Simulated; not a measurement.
# Te3Mo2S: properties of a relaxed candidate, part 3 of 3

The task, for Te3Mo2S: see whether it has a gap, which orbitals make up the states near it and how charge is shared, tighten the relaxation and compute its phonons.

DFT PBE, scalar-relativistic, plane waves, PAW. The steps go on from the part before.

**4. Phonons at the zone centre**

input.yaml reads:

```yaml
crystal:
  lattice:
    - [3.4563136445, 0.0, 0.0]
    - [-1.7281568222, 2.9932554196, 0.0]
    - [0.0, 0.0, 39.2337920429]
  atoms:
    - { symbol: Te, position: [0.3333333333, 0.6666666667, 0.7082232629] }
    - { symbol: Te, position: [0.6666666667, 0.3333333333, 0.0515841185] }
    - { symbol: Te, position: [0.6666666667, 0.3333333333, 0.4153088679] }
    - { symbol: Te, position: [0.6666666667, 0.3333333333, 0.1458519304] }
    - { symbol: Te, position: [0.6666666667, 0.3333333333, 0.5095838943] }
    - { symbol: Te, position: [0.3333333333, 0.6666666667, 0.614033179] }
    - { symbol: Mo, position: [0.3333333333, 0.6666666667, 0.0986634236] }
    - { symbol: Mo, position: [0.3333333333, 0.6666666667, 0.4624933579] }
    - { symbol: Mo, position: [0.6666666667, 0.3333333333, 0.280618103] }
    - { symbol: Mo, position: [0.6666666667, 0.3333333333, 0.6611520331] }
    - { symbol: S, position: [0.3333333333, 0.6666666667, 0.3182715368] }
    - { symbol: S, position: [0.3333333333, 0.6666666667, 0.2429642626] }
basis:
  ecutwfc: 420
kpoints:
  mp_grid: { grid: [12, 12, 1] }
hamiltonian:
  xc: pbe
scf:
  occupations: { method: fermi_dirac, width: 0.15 }
output:
  eigenvalues: true
phonons:
  method: dfpt
```

Launch:

```console
$ dft run input.yaml --threads 4 --pin off --max-ram 8192MiB --backend cpu --events-out ev --progress --plain --runs-dir out
```

What it wrote:

```text
Warning: RAYON_NUM_THREADS=4 ignored (pool sized by the plan → 4); use --threads N
band count auto-derived: 102 (N_el = 164.0; filled up to band 82; 99 by the electrons, moments and atoms)
Engine: dft, x86_64-unknown-linux-gnu
Pseudopotentials: kind: paw
Pseudopotential: Te, paw, valence charge 16, recommended cutoff 420 eV (normal), Te.paw
Pseudopotential: Mo, paw, valence charge 14, recommended cutoff 420 eV (normal), Mo.paw
Pseudopotential: S, paw, valence charge 6, recommended cutoff 420 eV (normal), S.paw
Functional definition: PBE
  parameter kappa = 0.804
  parameter beta = 0.06672455060314922
  exchange = pbe_x(kappa = kappa, mu = beta*pi^2/3)
  correlation = pbe_c(beta = beta)
Crystal: 12 atoms, lattice volume = 405.898 Å³
Basis set: ecut = 420 eV, 7901 PW (Γ), exchange–correlation on 48×48×540 points (8 copies of the dense FFT grid, shifted against one another)
Bands: 102, of which v1, the nominal top of the filled ones, is band 82 counted from 1 (81 counted from 0)
Symmetry: 6 space group operations
k-points: 43 of 144 (irreducible under 2 space group operations, time reversal used)
Non-local potential: Te, projectors of the file, l = 0: 2, l = 1: 2, l = 2: 2, l = 3: 2
Non-local potential: Mo, projectors of the file, l = 0: 3, l = 1: 2, l = 2: 2, l = 3: 1
Non-local potential: S, projectors of the file, l = 0: 2, l = 1: 2, l = 2: 2
PAW form: soft (Blöchl's): semilocal exchange-correlation on the pseudo side does not see the compensation charge
PAW one-centre angular grid: Te, 590 points (default); XC on 64 Gauss nodes
PAW one-centre angular grid: Mo, 590 points (default); XC on 64 Gauss nodes
PAW one-centre angular grid: S, 110 points (default); XC on 64 Gauss nodes
Initial density: superposition of atomic densities (neutral atoms: chi_scale 0, normalization atom), corrected by the library's trained network
Initial wavefunctions: pseudopotential atomic-orbital guess
Functional: x = pbe(κ = 0.804, μ = 0.2195149727645171), c = pbe(β = 0.06672455060314922)
SCF iter   1: F=—  HF=-63512.371305 eV  |F-HF|=—  |Δ(HF+E_count)|=         —  Δρ=4.51e-3  dr2=3.60e-1  ethr=1.77e-3  ⟨swp⟩=8.4  Hψ=18313  notcnv=0
preconditioner: auto → LDOS  [metal: Δε(μ)=0.027 eV  Ē_g=7.550 eV  σ=0.150 eV  W_gap=0.04  n_scr=106 (ndim 8)  ℏωp=15.6 eV  f_vac=0.296  D(μ)=0.79/eV (n_scr^D=6)  β→1.0]
SCF iter   2: F=—  HF=-63512.704102 eV  |F-HF|=—  |Δ(HF+E_count)|=   3.33e-1  Δρ=8.56e-3  dr2=4.78e0  ethr=2.19e-4  ⟨swp⟩=3.3  Hψ=9501  notcnv=0  recentre
SCF iter   3: F=—  HF=-63512.370177 eV  |F-HF|=—  |Δ(HF+E_count)|=   3.34e-1  Δρ=3.12e-3  dr2=2.31e-1  ethr=2.19e-4  ⟨swp⟩=3.6  Hψ=10105  notcnv=0
SCF iter   4: F=—  HF=-63512.366361 eV  |F-HF|=—  |Δ(HF+E_count)|=   3.82e-3  Δρ=1.63e-3  dr2=6.16e-2  ethr=1.41e-4  ⟨swp⟩=1.6  Hψ=4926  notcnv=0
SCF iter   5: F=—  HF=-63512.366213 eV  |F-HF|=—  |Δ(HF+E_count)|=   1.48e-4  Δρ=4.07e-4  dr2=1.73e-3  ethr=3.76e-5  ⟨swp⟩=1.8  Hψ=5184  notcnv=0
SCF iter   6: F=—  HF=-63512.366244 eV  |F-HF|=—  |Δ(HF+E_count)|=   3.16e-5  Δρ=2.13e-4  dr2=3.59e-4  ethr=1.05e-6  ⟨swp⟩=2.0  Hψ=5817  notcnv=0
SCF iter   7: F=—  HF=-63512.366280 eV  |F-HF|=—  |Δ(HF+E_count)|=   3.62e-5  Δρ=1.00e-4  dr2=9.26e-5  ethr=2.19e-7  ⟨swp⟩=2.0  Hψ=5532  notcnv=0
SCF iter   8: F=—  HF=-63512.366295 eV  |F-HF|=—  |Δ(HF+E_count)|=   1.43e-5  Δρ=4.96e-5  dr2=1.28e-5  ethr=5.64e-8  ⟨swp⟩=2.0  Hψ=5313  notcnv=0
SCF iter   9: F=—  HF=-63512.366422 eV  |F-HF|=—  |Δ(HF+E_count)|=   1.27e-4  Δρ=2.21e-5  dr2=5.00e-6  ethr=7.80e-9  ⟨swp⟩=2.0  Hψ=6021  notcnv=0
SCF iter  10: F=—  HF=-63512.366424 eV  |F-HF|=—  |Δ(HF+E_count)|=   1.52e-6  Δρ=1.21e-5  dr2=1.28e-6  ethr=3.05e-9  ⟨swp⟩=2.0  Hψ=5027  notcnv=0
SCF iter  11: F=—  HF=-63512.366425 eV  |F-HF|=—  |Δ(HF+E_count)|=   9.40e-7  Δρ=5.93e-6  dr2=1.31e-7  ethr=7.81e-10  ⟨swp⟩=2.0  Hψ=5329  notcnv=0
SCF iter  12: F=—  HF=-63512.366425 eV  |F-HF|=—  |Δ(HF+E_count)|=   3.02e-7  Δρ=2.25e-6  dr2=4.15e-8  ethr=7.97e-11  ⟨swp⟩=2.1  Hψ=6117  notcnv=0
SCF iter  13: F=—  HF=-63512.366425 eV  |F-HF|=—  |Δ(HF+E_count)|=   1.25e-8  Δρ=1.32e-6  dr2=1.96e-8  ethr=2.53e-11  ⟨swp⟩=2.2  Hψ=5480  notcnv=0
SCF iter  14: F=—  HF=-63512.366425 eV  |F-HF|=—  |Δ(HF+E_count)|=   1.10e-8  Δρ=4.02e-7  dr2=1.28e-9  ethr=1.19e-11  ⟨swp⟩=2.2  Hψ=5770  notcnv=0
SCF iter  15: F=—  HF=-63512.366425 eV  |F-HF|=—  |Δ(HF+E_count)|=  8.00e-10  Δρ=2.35e-7  dr2=3.51e-10  ethr=1.00e-12  ⟨swp⟩=2.6  Hψ=6495  notcnv=0
SCF iter  16: F=—  HF=-63512.366425 eV  |F-HF|=—  |Δ(HF+E_count)|=  1.02e-10  Δρ=1.60e-7  dr2=4.76e-10  ethr=1.00e-12  ⟨swp⟩=2.6  Hψ=5058  notcnv=0
SCF iter  17: F=—  HF=-63512.366425 eV  |F-HF|=—  |Δ(HF+E_count)|=  5.82e-11  Δρ=8.12e-8  dr2=6.64e-11  ethr=1.00e-12  ⟨swp⟩=1.6  Hψ=4541  notcnv=0
SCF iter  18: F=—  HF=-63512.366425 eV  |F-HF|=—  |Δ(HF+E_count)|=  2.18e-11  Δρ=4.17e-8  dr2=2.12e-11  ethr=1.00e-12  ⟨swp⟩=1.2  Hψ=4423  notcnv=0
SCF iter  19: F=-63512.366425 eV  HF=-63512.366425 eV  |F-HF|=1.46e-11  |Δ(HF+E_count)|=  1.24e-10  Δρ=1.69e-8  dr2=1.02e-12  ethr=1.00e-12  ⟨swp⟩=8.5  Hψ=20575  notcnv=0
SCF 1 converged in 19 iterations: F = -63512.366425 eV  dr2 = 1.02e-12
DFPT response loops at Γ: preconditioner auto → none (partly filled bands, converged f_vac=0.298); β = 0.50; Broyden in place of MSR1
```

Run time: 32 min. Hardware: 4 threads of AMD EPYC 7R43 (Zen 3), shared host.

It was stopped at the time limit.

**5. Summary of results**

The summary covers parts 1 to 3.

| quantity | value |
| --- | --- |
| gap | none (metal) |
| states at the Fermi level | 0.44 per eV per cell |

In words: There is no gap at this level. Of the projected weight within 0.25 eV of the Fermi level, the largest part is Mo 4d (57 %) and Te 5p (40 %). Spin-orbit coupling is left out, which matters for the bands of Te. The cell holds empty space of several Å, a single layer or slab in vacuum, so volume, pressure and the long edge depend on that space.
